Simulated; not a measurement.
# SrAsO3 (P1) in the unnamed code: convergence with scf convergence dr2 threshold

Aim: find how far scf convergence dr2 threshold must go before the results for SrAsO3 settle, at PBEsol. This setting moves, with any that are tied to it; all else stays.

Program: the unnamed code. These are calculated values, not measurements. Logs are shortened: lines on timing, memory, paths and dates and some standing lists are left out, and cuts for length are marked.

## Step 1: The cell of the first run

The typed cell holds 5 atoms: a = 3.975 Å, b = 3.975 Å, c = 3.975 Å, α = 90.00°, β = 90.00°, γ = 90.00°.

The cell comes from a database or a generator and needn't be the stable form of this composition.

The cell isn't the ideal one: atoms moved at random, drawn with an rms of 0.05 Å.

## Step 2: With scf convergence dr2 threshold 0.01

Input file input.yaml:

```yaml
crystal:
  lattice:
    - [3.974879, 0.0, 0.0]
    - [0.0, 3.974879, 0.0]
    - [0.0, 0.0, 3.974879]
  atoms:
    - { symbol: Sr, position: [0.013997, 0.007859, 0.012939] }
    - { symbol: As, position: [0.493893, 0.501216, 0.495987] }
    - { symbol: O, position: [-0.009786, 0.494117, 0.491988] }
    - { symbol: O, position: [0.504737, 0.000968, 0.48794] }
    - { symbol: O, position: [0.508563, 0.494853, -0.010741] }
hamiltonian:
  xc: pbesol
  pseudopotentials: { kind: paw, source: jth, xc_functional: pbe }
kpoints:
  mp_grid: { grid: [5, 5, 5] }
scf:
  occupations: { method: fermi_dirac, width: 0.05 }
  convergence: { dr2_threshold: 0.01 }
output:
  forces: true
  stress: true
  eigenvalues: true
```

Potentials or basis: JTH PAW.

Run with:

```bash
> dft run input.yaml --threads 2 --pin off --max-ram 5632MiB --backend cpu --events-out ev --progress --plain --runs-dir out
```

Log:

```text
Warning: the checks of this Sr dataset prove no rule for summing its radial tables, as where they were carried onto another mesh than they were made on, and Gregory's rule is taken, under which a leading mesh point left out moves its sums only by what lay on the interval it spanned. That does not make them correct, and they differ from Quantum ESPRESSO's on this file; a re-export a fraction of a mesh step off can move them. hamiltonian.pseudopotentials.radial_quadrature: simpson_from_first_knot sums it by `pw.x`'s rule; on a PAW file no value gives `pw.x`'s numbers. What more to know: hamiltonian.pseudopotentials.radial_quadrature, in the input reference
Warning: the checks of this As dataset prove no rule for summing its radial tables, as where they were carried onto another mesh than they were made on, and Gregory's rule is taken, under which a leading mesh point left out moves its sums only by what lay on the interval it spanned. That does not make them correct, and they differ from Quantum ESPRESSO's on this file; a re-export a fraction of a mesh step off can move them. hamiltonian.pseudopotentials.radial_quadrature: simpson_from_first_knot sums it by `pw.x`'s rule; on a PAW file no value gives `pw.x`'s numbers. What more to know: hamiltonian.pseudopotentials.radial_quadrature, in the input reference
Warning: the checks of this O dataset prove no rule for summing its radial tables, as where they were carried onto another mesh than they were made on, and Gregory's rule is taken, under which a leading mesh point left out moves its sums only by what lay on the interval it spanned. That does not make them correct, and they differ from Quantum ESPRESSO's on this file; a re-export a fraction of a mesh step off can move them. hamiltonian.pseudopotentials.radial_quadrature: simpson_from_first_knot sums it by `pw.x`'s rule; on a PAW file no value gives `pw.x`'s numbers. What more to know: hamiltonian.pseudopotentials.radial_quadrature, in the input reference
Warning: scf.convergence.dr2_threshold = 1e-2 eV is looser than this run's default, which is 1e-7 eV or tighter. The error in the forces grows as the threshold's square root, so leave the key out unless less accurate forces are enough
Warning: output.stress: scf.convergence.dr2_threshold = 1e-2 eV is looser than the 5e-10 eV advised for a printed stress (1e-10 eV for each atom of the cell: 5). What an SCF threshold leaves in a stress goes as its square root, and in the free energy as the threshold itself, and one threshold admits the most on a small cell: of the crystals measured, under no hybrid functional and no lock of the moments, on runs that ended without the residual-converged pass, on stresses that held no estimate of that error, the worst erred by over 100 MPa in a component at 1e-7 eV an atom and by under 5 at 1e-10. Set scf.convergence.dr2_threshold to 5e-10 eV or tighter. The threshold is an SCF's pass mark: one that does not reach it within its budget of iterations ends unconverged, or closes short of it on a stop that the run arms, and scf.convergence.dr2_threshold's page says what that costs each kind of run
Warning: RAYON_NUM_THREADS=2 ignored (pool sized by the plan → 2); use --threads N
Engine: dft, aarch64-unknown-linux-gnu
Pseudopotentials: kind: paw
Pseudopotential: Sr, paw, valence charge 10, recommended cutoff 690 eV (normal), Sr.paw
Pseudopotential: As, paw, valence charge 15, recommended cutoff 1350 eV (normal), As.paw
Pseudopotential: O, paw, valence charge 6, recommended cutoff 1380 eV (normal), O.paw
Functional definition: PBEsol
  exchange = pbesol_x
  correlation = pbesol_c
Crystal: 5 atoms, lattice volume = 62.802 Å³
Basis set: ecut = 1380 eV, 7153 PW (Γ), exchange–correlation on 100×100×100 points (8 copies of the dense FFT grid, shifted against one another)
Bands: 27, of which v1, the nominal top of the filled ones, is band 22 counted from 1 (21 counted from 0)
Symmetry: 1 space group operations
Space group: P1 (ITA 1), of the structure as read, at distance tolerance 4.0e-5 Å
k-points: 63 of 125 (time reversal used)
Non-local potential: Sr, projectors of the file, l = 0: 2, l = 1: 2, l = 2: 2
Non-local potential: As, projectors of the file, l = 0: 2, l = 1: 2, l = 2: 2
Non-local potential: O, projectors of the file, l = 0: 2, l = 1: 2
PAW form: soft (Blöchl's): semilocal exchange-correlation on the pseudo side does not see the compensation charge
PAW frozen core: Sr, regenerated for the run's functional, and the local potential with it (the file was generated under x = pbe(κ = 0.804, μ = 0.2195149727645171), c = pbe(β = 0.06672455060314922))
PAW frozen core: As, regenerated for the run's functional, and the local potential with it (the file was generated under x = pbe(κ = 0.804, μ = 0.2195149727645171), c = pbe(β = 0.06672455060314922))
PAW frozen core: O, regenerated for the run's functional, and the local potential with it (the file was generated under x = pbe(κ = 0.804, μ = 0.2195149727645171), c = pbe(β = 0.06672455060314922))
PAW one-centre angular grid: Sr, 590 points (default); XC on 64 Gauss nodes
[... 15 lines left out ...]
SCF 1 converged in 6 iterations: F = -9984.594713 eV  dr2 = 1.91e-6
SCF converged after 6 iterations
Free energy (F): -9984.594713 eV
Harris-Foulkes:  -9984.594713 eV  (|F-HF|=9.07e-7)
Internal energy: -9984.578916 eV  (E = F + TS)
E sigma→0 (E₀):  -9984.586814 eV
Entropy (-TS):   -0.015797 eV (-3.159 meV/atom)
Fermi energy:    10.852301 eV
--- Per-component energies (eV) ---
  E_band       = -269.163328
  E_kinetic    = 979.308660
  E_local      = -3953.116621  (includes V_loc(G=0)·N_el)
  E_nonlocal   = 271.319364
  E_hartree    = 1404.478493
  E_xc         = -482.979543
  E_vxc        = -573.961253  (∫ρ·V_xc dr)
  E_paw        = -4843.595295  (= ΣΔE_a)
  E_vpaw       = 198.311092  (= ΣTr[D̂ρ^β])
  E_aug_tail   = -0.000023  (compensation charges beyond the density's cutoff)
  E_ewald      = -3361.202358
  E_core_change = 1.208408  (= ΣΔE_core)
  E_smearing   = -0.015797  (= −TS)
  E_closure    = 0.000000  (closes the sum)
  Σ components = -9984.594713   (vs F -9984.594713, Δ=0.00e0)
--- Forces (eV/Å), atoms counted from 1 ---
  atom   1  Sr    -0.23893613    -0.05133435    -0.16825723
  atom   2  As     0.39660455     0.01981222     0.27961239
  atom   3  O      0.35357454     0.09416251    -0.03414306
  atom   4  O     -0.23376770    -0.14606536     0.01199850
  atom   5  O     -0.27761862     0.08329396    -0.08943469
  max |Σ_I F_I| component: 2.24e-4 eV/Å
--- Stress (GPa, compression-positive) ---
       -5.706438       0.111365       0.082448
        0.111365      -5.529861       0.166487
        0.082448       0.166487      -5.322618
  P = ⅓ Tr σ = -5.5196 GPa (-55.196 kbar)
--- Band table (eV; the first three rows and the last of 63) ---
  k-point 0: bands = ["-26.2941", "-26.2932", "-26.2703", "-26.2694", "-26.2689", "-23.3102", "-9.6586", "-6.7234", "-6.7173", "-5.3307", "-5.3224", "-5.3128", "2.9619", "2.9768", "2.9814", "4.8595", "8.1681", "8.1776", "8.1881", "8.4951", "8.5037", "8.5086", "14.7074", "14.7243", "15.2923", "16.5134"]
  k-point 1: bands = ["-26.2941", "-26.2911", "-26.2704", "-26.2697", "-26.2691", "-23.3036", "-9.5514", "-7.0873", "-6.7059", "-5.3082", "-5.3035", "-5.1426", "2.1052", "3.0033", "3.0132", "6.0357", "7.8801", "7.9911", "8.0128", "8.3237", "8.3576", "8.7176", "15.2684", "15.3160", "16.1163", "16.7119"]
  k-point 2: bands = ["-26.2940", "-26.2878", "-26.2705", "-26.2700", "-26.2694", "-23.2928", "-9.3319", "-7.6006", "-6.6840", "-5.2739", "-5.2720", "-5.0125", "1.4734", "3.0637", "3.0706", "6.4440", "7.4945", "7.7382", "7.7726", "8.0874", "8.1082", "10.3535", "16.2609", "16.3140", "16.4711", "17.1632"]
  k-point 62: bands = ["-26.2904", "-26.2873", "-26.2712", "-26.2702", "-26.2696", "-23.2811", "-8.9423", "-7.6995", "-7.0732", "-5.3405", "-5.1733", "-5.1058", "-0.6000", "4.2840", "5.0844", "6.0672", "6.7963", "7.2682", "8.2296", "8.3796", "8.6431", "10.9027", "15.5579", "16.6883", "16.9902", "17.1871"]
```

Run time: 26 s. Hardware: 2 threads of Arm Neoverse V2, shared host; peak memory 0.77 GiB.

Results:

```
Free energy            : -9984.5947 eV
Pressure               : -5.5 GPa
Largest force          : 0.486 eV/Å
Band gap on the k mesh : none (metal or under the smearing width)
```

## Step 3: With scf convergence dr2 threshold 0.001

Edit input.yaml of step 2 so:

```diff
@@ -18,3 +18,3 @@
   occupations: { method: fermi_dirac, width: 0.05 }
-  convergence: { dr2_threshold: 0.01 }
+  convergence: { dr2_threshold: 0.001 }
 output:
```

Potentials or basis: JTH PAW.

Run with:

```bash
> dft run input.yaml --threads 2 --pin off --max-ram 5632MiB --backend cpu --events-out ev --progress --plain --runs-dir out
```

It took 24 s on 2 threads of Arm Neoverse V2, shared host; peak memory 0.77 GiB.

Results:

```
Free energy            : -9984.5947 eV
Pressure               : -5.5 GPa
Largest force          : 0.486 eV/Å
Band gap on the k mesh : none (metal or under the smearing width)
```

## Step 4: With scf convergence dr2 threshold 0.0001

Edit input.yaml of step 3 so:

```diff
@@ -18,3 +18,3 @@
   occupations: { method: fermi_dirac, width: 0.05 }
-  convergence: { dr2_threshold: 0.001 }
+  convergence: { dr2_threshold: 0.0001 }
 output:
```

Run with:

```bash
> dft run input.yaml --threads 2 --pin off --max-ram 5632MiB --backend cpu --events-out ev --progress --plain --runs-dir out
```

Run time: 23 s. Hardware: 2 threads of Arm Neoverse V2, shared host; peak memory 0.77 GiB.

Results:

```yaml
Free_energy: -9984.5947 eV
Pressure: -5.5 GPa
Largest_force: 0.486 eV/Å
Band_gap_on_the_k_mesh: none (metal or under the smearing width)
```

## Step 5: With scf convergence dr2 threshold 1e-05

Edit input.yaml of step 4 so:

```diff
@@ -18,3 +18,3 @@
   occupations: { method: fermi_dirac, width: 0.05 }
-  convergence: { dr2_threshold: 0.0001 }
+  convergence: { dr2_threshold: 1.0e-05 }
 output:
```

Run with:

```bash
> dft run input.yaml --threads 2 --pin off --max-ram 5632MiB --backend cpu --events-out ev --progress --plain --runs-dir out
```

Run time: 22 s. Hardware: 2 threads of Arm Neoverse V2, shared host; peak memory 0.77 GiB.

Results:

```yaml
Free_energy: -9984.5947 eV
Pressure: -5.5 GPa
Largest_force: 0.486 eV/Å
Band_gap_on_the_k_mesh: none (metal or under the smearing width)
```

## Step 6: With scf convergence dr2 threshold 1e-06

Edit input.yaml of step 5 so:

```diff
@@ -18,3 +18,3 @@
   occupations: { method: fermi_dirac, width: 0.05 }
-  convergence: { dr2_threshold: 1.0e-05 }
+  convergence: { dr2_threshold: 1.0e-06 }
 output:
```

Potentials or basis: JTH PAW.

Run with:

```bash
> dft run input.yaml --threads 2 --pin off --max-ram 5632MiB --backend cpu --events-out ev --progress --plain --runs-dir out
```

It took 24 s on 2 threads of Arm Neoverse V2, shared host; peak memory 0.77 GiB.

The run converged. Its results:

```yaml
Free_energy: -9984.5947 eV
Pressure: -5.5 GPa
Largest_force: 0.486 eV/Å
Band_gap_on_the_k_mesh: none (metal or under the smearing width)
```

## Step 7: With scf convergence dr2 threshold 1e-07

Edit input.yaml of step 6 so:

```diff
@@ -18,3 +18,3 @@
   occupations: { method: fermi_dirac, width: 0.05 }
-  convergence: { dr2_threshold: 1.0e-06 }
+  convergence: { dr2_threshold: 1.0e-07 }
 output:
```

Run with:

```bash
> dft run input.yaml --threads 2 --pin off --max-ram 5632MiB --backend cpu --events-out ev --progress --plain --runs-dir out
```

It took 23 s on 2 threads of Arm Neoverse V2, shared host; peak memory 0.76 GiB.

The run converged. Its results:

| Quantity | Value |
| --- | --- |
| Free energy | -9984.5947 eV |
| Pressure | -5.5 GPa |
| Largest force | 0.486 eV/Å |
| Band gap on the k mesh | none (metal or under the smearing width) |

## Step 8: With scf convergence dr2 threshold 1e-09

Edit input.yaml of step 7 so:

```diff
@@ -18,3 +18,3 @@
   occupations: { method: fermi_dirac, width: 0.05 }
-  convergence: { dr2_threshold: 1.0e-07 }
+  convergence: { dr2_threshold: 1.0e-09 }
 output:
```

Run with:

```bash
> dft run input.yaml --threads 2 --pin off --max-ram 5632MiB --backend cpu --events-out ev --progress --plain --runs-dir out
```

Run time: 24 s. Hardware: 2 threads of Arm Neoverse V2, shared host; peak memory 0.76 GiB.

It converged, with:

```
Free energy            : -9984.5947 eV
Pressure               : -5.5 GPa
Largest force          : 0.486 eV/Å
Band gap on the k mesh : none (metal or under the smearing width)
```

## Step 9: With scf convergence dr2 threshold 1e-11

Edit input.yaml of step 8 so:

```diff
@@ -18,3 +18,3 @@
   occupations: { method: fermi_dirac, width: 0.05 }
-  convergence: { dr2_threshold: 1.0e-09 }
+  convergence: { dr2_threshold: 1.0e-11 }
 output:
```

Potentials or basis: JTH PAW.

Run with:

```bash
> dft run input.yaml --threads 2 --pin off --max-ram 5632MiB --backend cpu --events-out ev --progress --plain --runs-dir out
```

It took 28 s on 2 threads of Arm Neoverse V2, shared host; peak memory 0.76 GiB.

The run converged. Its results:

```yaml
Free_energy: -9984.5947 eV
Pressure: -5.5 GPa
Largest_force: 0.486 eV/Å
Band_gap_on_the_k_mesh: none (metal or under the smearing width)
```

## Step 10: The series at a glance

```
scf convergence dr2 threshold  energy less the tightest run, at zero smearing (meV/atom)  SCF cycles  CPU time (s)  peak memory (GiB)
                         0.01                                                       0.00           6            51               0.77
                        0.001                                                       0.00           6            48               0.77
                       0.0001                                                       0.00           6            45               0.77
                        1e-05                                                       0.00           6            44               0.77
                        1e-06                                                       0.00           7            47               0.77
                        1e-07                                                       0.00           8            46               0.76
                        1e-09                                                       0.00           9            49               0.76
                        1e-11                                                       0.00          10            56               0.76
```

Against the tightest run, the energy stays within 1 meV/atom from 0.01 on. The tightest run that finished is the yardstick and may itself not be fully converged.

Caveats: an odd number of electrons without spin polarisation forces a metal; a magnetic or distorted state may lie lower.
